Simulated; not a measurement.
# SiGeC (triplet): SPW92, PBE, BLYP, r2SCAN, PBE0, B3LYP over vertical spin and charge gaps and displaced geometries, cc-pVDZ, part 2 of 3

Gaussian basis; cc-pVDZ, all electrons in the functionals. The steps go on from the part before.

## 14. r2SCAN, charge 0, singlet

Contents of in.yaml:

```yaml
crystal:
  periodic: [false, false, false]
  atoms:
    - {symbol: C, position_ang: [0.000000, -1.189587, -0.766512]}
    - {symbol: Ge, position_ang: [0.000000, 0.073797, 0.755332]}
    - {symbol: Si, position_ang: [0.000000, 0.317856, -1.625785]}
basis:
  gaussian: {orbitals: cc-pVDZ}
magnetization: {spin_polarized: true, initial_magnetization: 0}
hamiltonian: {xc: {name: r2SCAN}}
```

Run with:

```console
$ dft run in.yaml --threads 1 --pin off --events-out ev --progress --plain --max-ram 2393MiB
```

What it wrote, shortened:

```text
Functional definition: r2SCAN
  name "r2SCAN"
  cite "Furness, Kaplan, Ning, Perdew & Sun, J. Phys. Chem. Lett. 11, 8208 (2020) doi:10.1021/acs.jpclett.0c02405"
  cite "Furness, Kaplan, Ning, Perdew & Sun, J. Phys. Chem. Lett. 11, 9248 (2020) doi:10.1021/acs.jpclett.0c03077"
  parent r2scan
[...]
647 factors; integrals over basis functions are off by at most 8.2e-4 eV
[...]
mean field -65426.27759344 eV, -2404.3713540353 hartree, gradient 1.8e-5 eV, S^2 0.206330; 8 other end points of the search recorded, 0 dependent functions left out
reference -65426.27760243 eV, -2404.3713543657 hartree; 26, 26 occupied and 33, 33 virtual orbitals, 647 factors
Total energy: -65426.27760243 eV, -2404.3713543657 hartree
```

Run time: 24 s. Hardware: 1 thread of Arm Neoverse V1, shared host.

From the report: ⟨S²⟩ of the determinant 0.206 (pure singlet: 0.00).

From charge 0, triplet: -0.695 eV.

## 15. r2SCAN, charge 0, quintet

Edit in.yaml of step 14 so:

```diff
@@ -8,3 +8,3 @@
   gaussian: {orbitals: cc-pVDZ}
-magnetization: {spin_polarized: true, initial_magnetization: 0}
+magnetization: {spin_polarized: true, initial_magnetization: 4}
 hamiltonian: {xc: {name: r2SCAN}}
```

The command is unchanged.

What it wrote, shortened:

```text
Functional definition: r2SCAN
  name "r2SCAN"
  cite "Furness, Kaplan, Ning, Perdew & Sun, J. Phys. Chem. Lett. 11, 8208 (2020) doi:10.1021/acs.jpclett.0c02405"
  cite "Furness, Kaplan, Ning, Perdew & Sun, J. Phys. Chem. Lett. 11, 9248 (2020) doi:10.1021/acs.jpclett.0c03077"
  parent r2scan
[...]
647 factors; integrals over basis functions are off by at most 8.2e-4 eV
[...]
mean field -65423.07307093 eV, -2404.2535900052 hartree, gradient 1.5e-5 eV, S^2 6.024154; 10 other end points of the search recorded, 0 dependent functions left out
reference -65423.07308053 eV, -2404.2535903578 hartree; 28, 24 occupied and 31, 35 virtual orbitals, 647 factors
Total energy: -65423.07308053 eV, -2404.2535903578 hartree
```

Run time: 35 s. Hardware: 1 thread of Arm Neoverse V1, shared host.

From the report: ⟨S²⟩ of the determinant 6.024 (pure quintet: 6.00).

From charge 0, triplet: +2.510 eV.

## 16. r2SCAN, charge 1, doublet

Edit in.yaml of step 15 so:

```diff
@@ -8,3 +8,5 @@
   gaussian: {orbitals: cc-pVDZ}
-magnetization: {spin_polarized: true, initial_magnetization: 4}
+total_charge: 1
+magnetization: {spin_polarized: true, initial_magnetization: 1}
 hamiltonian: {xc: {name: r2SCAN}}
+output: {forces: true}
```

Launched as before.

What it wrote:

```text
Functional definition: r2SCAN
  name "r2SCAN"
  cite "Furness, Kaplan, Ning, Perdew & Sun, J. Phys. Chem. Lett. 11, 8208 (2020) doi:10.1021/acs.jpclett.0c02405"
  cite "Furness, Kaplan, Ning, Perdew & Sun, J. Phys. Chem. Lett. 11, 9248 (2020) doi:10.1021/acs.jpclett.0c03077"
  parent r2scan
  parameter k0 = 0.174
  parameter k1 = 0.065
  parameter a1 = 4.9479
  exchange = r2scan_x(k0 = k0, k1 = k1, a1 = a1)
  correlation = r2scan_c
647 factors; integrals over basis functions are off by at most 8.2e-4 eV
mean field evaluation 1: about -65388.0365 eV, gradient 7.0e1 eV
mean field evaluation 2: about -65293.6745 eV, gradient 9.0e1 eV
mean field evaluation 4: about -65405.3285 eV, gradient 3.3e1 eV
mean field evaluation 8: about -65417.6919 eV, gradient 1.0e0 eV
mean field evaluation 16: about -65417.7309 eV, gradient 4.9e-2 eV
mean field evaluation 32: about -65417.7310 eV, gradient 2.9e-5 eV
mean field evaluation 64: about -65417.5429 eV, gradient 1.9e0 eV
mean field -65417.73100834 eV, -2404.0572728259 hartree, gradient 2.9e-5 eV, S^2 0.940204; 10 other end points of the search recorded, 0 dependent functions left out
the calculation of the forces begins
reference -65417.73101796 eV, -2404.0572731794 hartree; 26, 25 occupied and 33, 34 virtual orbitals, 647 factors
Total energy: -65417.73101796 eV, -2404.0572731794 hartree
Atom 0 at     0.000000    -1.189587    -0.766512 Å, force     0.000000     1.450711     0.527101 eV/Å
Atom 1 at     0.000000     0.073797     0.755332 Å, force    -0.000000    -0.960139     1.004146 eV/Å
Atom 2 at     0.000000     0.317856    -1.625785 Å, force    -0.000000    -0.490572    -1.531246 eV/Å
Dipole moment:     0.000000     0.326980    -0.390895 e Å
```

Wall time 22 s (1 thread of Arm Neoverse V1, shared host).

From the report: ⟨S²⟩ of the determinant 0.940 (pure doublet: 0.75).

From charge 0, triplet: +7.852 eV.

## 17. r2SCAN, charge 1, quartet

Edit in.yaml of step 16 so:

```diff
@@ -9,4 +9,3 @@
 total_charge: 1
-magnetization: {spin_polarized: true, initial_magnetization: 1}
+magnetization: {spin_polarized: true, initial_magnetization: 3}
 hamiltonian: {xc: {name: r2SCAN}}
-output: {forces: true}
```

Same command.

What it wrote, shortened:

```text
Functional definition: r2SCAN
  name "r2SCAN"
  cite "Furness, Kaplan, Ning, Perdew & Sun, J. Phys. Chem. Lett. 11, 8208 (2020) doi:10.1021/acs.jpclett.0c02405"
  cite "Furness, Kaplan, Ning, Perdew & Sun, J. Phys. Chem. Lett. 11, 9248 (2020) doi:10.1021/acs.jpclett.0c03077"
  parent r2scan
[...]
647 factors; integrals over basis functions are off by at most 8.2e-4 eV
[...]
mean field -65416.65663152 eV, -2404.0177902059 hartree, gradient 2.5e-5 eV, S^2 3.773309; 4 other end points of the search recorded, 0 dependent functions left out
reference -65416.65664160 eV, -2404.0177905764 hartree; 27, 24 occupied and 32, 35 virtual orbitals, 647 factors
Total energy: -65416.65664160 eV, -2404.0177905764 hartree
```

Wall time 13 s (1 thread of Arm Neoverse V1, shared host).

From the report: ⟨S²⟩ of the determinant 3.773 (pure quartet: 3.75).

From charge 0, triplet: +8.926 eV.

## 18. r2SCAN, displaced geometry v1

Contents of in.yaml:

```yaml
crystal:
  periodic: [false, false, false]
  atoms:
    - {symbol: C, position_ang: [-0.011205, -1.189940, -0.745931]}
    - {symbol: Ge, position_ang: [-0.012038, 0.057302, 0.764760]}
    - {symbol: Si, position_ang: [0.035926, 0.360671, -1.658970]}
basis:
  gaussian: {orbitals: cc-pVDZ}
magnetization: {spin_polarized: true, initial_magnetization: 2}
hamiltonian: {xc: {name: r2SCAN}}
```

Same command.

What it wrote, shortened:

```text
Functional definition: r2SCAN
  name "r2SCAN"
  cite "Furness, Kaplan, Ning, Perdew & Sun, J. Phys. Chem. Lett. 11, 8208 (2020) doi:10.1021/acs.jpclett.0c02405"
  cite "Furness, Kaplan, Ning, Perdew & Sun, J. Phys. Chem. Lett. 11, 9248 (2020) doi:10.1021/acs.jpclett.0c03077"
  parent r2scan
[...]
647 factors; integrals over basis functions are off by at most 8.4e-4 eV
[...]
mean field -65425.56608471 eV, -2404.3452065716 hartree, gradient 1.1e-5 eV, S^2 2.018099; 6 other end points of the search recorded, 0 dependent functions left out
reference -65425.56609377 eV, -2404.3452069047 hartree; 27, 25 occupied and 32, 34 virtual orbitals, 647 factors
Total energy: -65425.56609377 eV, -2404.3452069047 hartree
```

Run time: 23 s. Hardware: 1 thread of Arm Neoverse V1, shared host.

From the report: ⟨S²⟩ of the determinant 2.018 (pure triplet: 2.00).

From charge 0, triplet: +0.017 eV.

## 19. r2SCAN, displaced geometry v2

Contents of in.yaml:

```yaml
crystal:
  periodic: [false, false, false]
  atoms:
    - {symbol: C, position_ang: [0.128221, -1.188991, -0.774833]}
    - {symbol: Ge, position_ang: [-0.036653, 0.082767, 0.758605]}
    - {symbol: Si, position_ang: [0.039967, 0.294402, -1.630692]}
basis:
  gaussian: {orbitals: cc-pVDZ}
magnetization: {spin_polarized: true, initial_magnetization: 2}
hamiltonian: {xc: {name: r2SCAN}}
```

Same command.

What it wrote, shortened:

```text
Functional definition: r2SCAN
  name "r2SCAN"
  cite "Furness, Kaplan, Ning, Perdew & Sun, J. Phys. Chem. Lett. 11, 8208 (2020) doi:10.1021/acs.jpclett.0c02405"
  cite "Furness, Kaplan, Ning, Perdew & Sun, J. Phys. Chem. Lett. 11, 9248 (2020) doi:10.1021/acs.jpclett.0c03077"
  parent r2scan
[...]
647 factors; integrals over basis functions are off by at most 8.2e-4 eV
[...]
mean field -65425.56687790 eV, -2404.3452357206 hartree, gradient 3.3e-5 eV, S^2 2.017574; 3 other end points of the search recorded, 0 dependent functions left out
reference -65425.56688697 eV, -2404.3452360540 hartree; 27, 25 occupied and 32, 34 virtual orbitals, 647 factors
Total energy: -65425.56688697 eV, -2404.3452360540 hartree
```

It took 12 s on 1 thread of Arm Neoverse V1, shared host.

From the report: ⟨S²⟩ of the determinant 2.018 (pure triplet: 2.00).

From charge 0, triplet: +0.016 eV.

## 20. PBE0, charge 0, triplet

Contents of in.yaml:

```yaml
crystal:
  periodic: [false, false, false]
  atoms:
    - {symbol: C, position_ang: [0.000000, -1.189587, -0.766512]}
    - {symbol: Ge, position_ang: [0.000000, 0.073797, 0.755332]}
    - {symbol: Si, position_ang: [0.000000, 0.317856, -1.625785]}
basis:
  gaussian: {orbitals: cc-pVDZ}
magnetization: {spin_polarized: true, initial_magnetization: 2}
hamiltonian: {xc: {name: PBE0}}
output: {forces: true, orbitals: {seedname: orbitals}}
```

Launched as before.

What it wrote:

```text
Functional definition: PBE0
  name "PBE0"
  cite "Adamo & Barone, J. Chem. Phys. 110, 6158 (1999) doi:10.1063/1.478522"
  cite "Perdew, Burke & Ernzerhof, Phys. Rev. Lett. 77, 3865 (1996) doi:10.1103/PhysRevLett.77.3865"
  parent pbe
  parameter a = 0.25
  parameter kappa = 0.804
  parameter beta = 0.06672455060314922
  exchange = (1 - a)*pbe_x(kappa = kappa, mu = beta*pi^2/3) + a*exact_x
  correlation = pbe_c(beta = beta)
647 factors; integrals over basis functions are off by at most 8.2e-4 eV
mean field evaluation 1: about -65406.2900 eV, gradient 3.9e1 eV
mean field evaluation 2: about -65353.0396 eV, gradient 7.5e1 eV
mean field evaluation 4: about -65415.1284 eV, gradient 4.9e0 eV
mean field evaluation 8: about -65415.4066 eV, gradient 2.5e-1 eV
mean field evaluation 16: about -65415.4522 eV, gradient 1.1e-2 eV
mean field evaluation 32: about -65415.3605 eV, gradient 1.2e0 eV
mean field -65415.45222100 eV, -2403.9735289357 hartree, gradient 3.1e-5 eV, S^2 2.013762; 4 other end points of the search recorded, 0 dependent functions left out
the calculation of the forces begins
reference -65415.45224087 eV, -2403.9735296658 hartree; 27, 25 occupied and 32, 34 virtual orbitals, 647 factors
Total energy: -65415.45224087 eV, -2403.9735296658 hartree
Atom 0 at     0.000000    -1.189587    -0.766512 Å, force    -0.000000    -0.559808     0.144024 eV/Å
Atom 1 at     0.000000     0.073797     0.755332 Å, force     0.000000     0.084826     0.253813 eV/Å
Atom 2 at     0.000000     0.317856    -1.625785 Å, force     0.000000     0.474982    -0.397836 eV/Å
Dipole moment:     0.000000     0.316294    -0.039747 e Å
```

It took 6 s on 1 thread of Arm Neoverse V1, shared host.

From the report: ⟨S²⟩ of the determinant 2.014 (pure triplet: 2.00).

## 21. PBE0, charge 0, singlet

Edit in.yaml of step 20 so:

```diff
@@ -8,4 +8,4 @@
   gaussian: {orbitals: cc-pVDZ}
-magnetization: {spin_polarized: true, initial_magnetization: 2}
+magnetization: {spin_polarized: true, initial_magnetization: 0}
 hamiltonian: {xc: {name: PBE0}}
-output: {forces: true, orbitals: {seedname: orbitals}}
+output: {orbitals: {seedname: orbitals}}
```

Same command.

What it wrote, shortened:

```text
Functional definition: PBE0
  name "PBE0"
  cite "Adamo & Barone, J. Chem. Phys. 110, 6158 (1999) doi:10.1063/1.478522"
  cite "Perdew, Burke & Ernzerhof, Phys. Rev. Lett. 77, 3865 (1996) doi:10.1103/PhysRevLett.77.3865"
  parent pbe
[...]
647 factors; integrals over basis functions are off by at most 8.2e-4 eV
[...]
mean field -65416.23797275 eV, -2404.0024047799 hartree, gradient 7.0e-6 eV, S^2 0.100885; 7 other end points of the search recorded, 0 dependent functions left out
reference -65416.23799243 eV, -2404.0024055032 hartree; 26, 26 occupied and 33, 33 virtual orbitals, 647 factors
Total energy: -65416.23799243 eV, -2404.0024055032 hartree
```

Run time: 10 s. Hardware: 1 thread of Arm Neoverse V1, shared host.

From the report: ⟨S²⟩ of the determinant 0.101 (pure singlet: 0.00).

From charge 0, triplet: -0.786 eV.

## 22. PBE0, charge 0, quintet

Edit in.yaml of step 21 so:

```diff
@@ -8,3 +8,3 @@
   gaussian: {orbitals: cc-pVDZ}
-magnetization: {spin_polarized: true, initial_magnetization: 0}
+magnetization: {spin_polarized: true, initial_magnetization: 4}
 hamiltonian: {xc: {name: PBE0}}
```

Launched as before.

What it wrote, shortened:

```text
Functional definition: PBE0
  name "PBE0"
  cite "Adamo & Barone, J. Chem. Phys. 110, 6158 (1999) doi:10.1063/1.478522"
  cite "Perdew, Burke & Ernzerhof, Phys. Rev. Lett. 77, 3865 (1996) doi:10.1103/PhysRevLett.77.3865"
  parent pbe
[...]
647 factors; integrals over basis functions are off by at most 8.2e-4 eV
[...]
mean field -65412.91315923 eV, -2403.8802201367 hartree, gradient 2.2e-5 eV, S^2 6.020538; 4 other end points of the search recorded, 0 dependent functions left out
reference -65412.91318108 eV, -2403.8802209397 hartree; 28, 24 occupied and 31, 35 virtual orbitals, 647 factors
Total energy: -65412.91318108 eV, -2403.8802209397 hartree
```

It took 5.5 s on 1 thread of Arm Neoverse V1, shared host.

From the report: ⟨S²⟩ of the determinant 6.021 (pure quintet: 6.00).

From charge 0, triplet: +2.539 eV.

## 23. PBE0, charge 1, doublet

Edit in.yaml of step 22 so:

```diff
@@ -8,4 +8,5 @@
   gaussian: {orbitals: cc-pVDZ}
-magnetization: {spin_polarized: true, initial_magnetization: 4}
+total_charge: 1
+magnetization: {spin_polarized: true, initial_magnetization: 1}
 hamiltonian: {xc: {name: PBE0}}
-output: {orbitals: {seedname: orbitals}}
+output: {forces: true, orbitals: {seedname: orbitals}}
```

The command is unchanged.

What it wrote:

```text
Functional definition: PBE0
  name "PBE0"
  cite "Adamo & Barone, J. Chem. Phys. 110, 6158 (1999) doi:10.1063/1.478522"
  cite "Perdew, Burke & Ernzerhof, Phys. Rev. Lett. 77, 3865 (1996) doi:10.1103/PhysRevLett.77.3865"
  parent pbe
  parameter a = 0.25
  parameter kappa = 0.804
  parameter beta = 0.06672455060314922
  exchange = (1 - a)*pbe_x(kappa = kappa, mu = beta*pi^2/3) + a*exact_x
  correlation = pbe_c(beta = beta)
647 factors; integrals over basis functions are off by at most 8.2e-4 eV
mean field evaluation 1: about -65382.6712 eV, gradient 6.5e1 eV
mean field evaluation 2: about -65302.3387 eV, gradient 8.8e1 eV
mean field evaluation 4: about -65404.5549 eV, gradient 1.9e1 eV
mean field evaluation 8: about -65407.5897 eV, gradient 4.7e-1 eV
mean field evaluation 16: about -65407.6717 eV, gradient 7.8e-2 eV
mean field evaluation 32: about -65407.6734 eV, gradient 2.7e-5 eV
mean field -65407.67341298 eV, -2403.6876630136 hartree, gradient 2.7e-5 eV, S^2 0.860868; 5 other end points of the search recorded, 0 dependent functions left out
the calculation of the forces begins
reference -65407.67343381 eV, -2403.6876637792 hartree; 26, 25 occupied and 33, 34 virtual orbitals, 647 factors
Total energy: -65407.67343381 eV, -2403.6876637792 hartree
Atom 0 at     0.000000    -1.189587    -0.766512 Å, force    -0.000000     1.715372     0.319888 eV/Å
Atom 1 at     0.000000     0.073797     0.755332 Å, force    -0.000000    -0.945732     1.211625 eV/Å
Atom 2 at     0.000000     0.317856    -1.625785 Å, force     0.000000    -0.769640    -1.531513 eV/Å
Dipole moment:     0.000000     0.340802    -0.396833 e Å
```

Wall time 6 s (1 thread of Arm Neoverse V1, shared host).

From the report: ⟨S²⟩ of the determinant 0.861 (pure doublet: 0.75).

From charge 0, triplet: +7.779 eV.

## 24. PBE0, charge 1, quartet

Edit in.yaml of step 23 so:

```diff
@@ -9,4 +9,4 @@
 total_charge: 1
-magnetization: {spin_polarized: true, initial_magnetization: 1}
+magnetization: {spin_polarized: true, initial_magnetization: 3}
 hamiltonian: {xc: {name: PBE0}}
-output: {forces: true, orbitals: {seedname: orbitals}}
+output: {orbitals: {seedname: orbitals}}
```

Same command.

What it wrote, shortened:

```text
Functional definition: PBE0
  name "PBE0"
  cite "Adamo & Barone, J. Chem. Phys. 110, 6158 (1999) doi:10.1063/1.478522"
  cite "Perdew, Burke & Ernzerhof, Phys. Rev. Lett. 77, 3865 (1996) doi:10.1103/PhysRevLett.77.3865"
  parent pbe
[...]
647 factors; integrals over basis functions are off by at most 8.2e-4 eV
[...]
mean field -65406.56962227 eV, -2403.6470994534 hartree, gradient 1.5e-5 eV, S^2 3.766386; 2 other end points of the search recorded, 0 dependent functions left out
reference -65406.56964418 eV, -2403.6471002585 hartree; 27, 24 occupied and 32, 35 virtual orbitals, 647 factors
Total energy: -65406.56964418 eV, -2403.6471002585 hartree
```

Wall time 3.9 s (1 thread of Arm Neoverse V1, shared host).

From the report: ⟨S²⟩ of the determinant 3.766 (pure quartet: 3.75).

From charge 0, triplet: +8.883 eV.

(Part 2 of 3 ends here.)
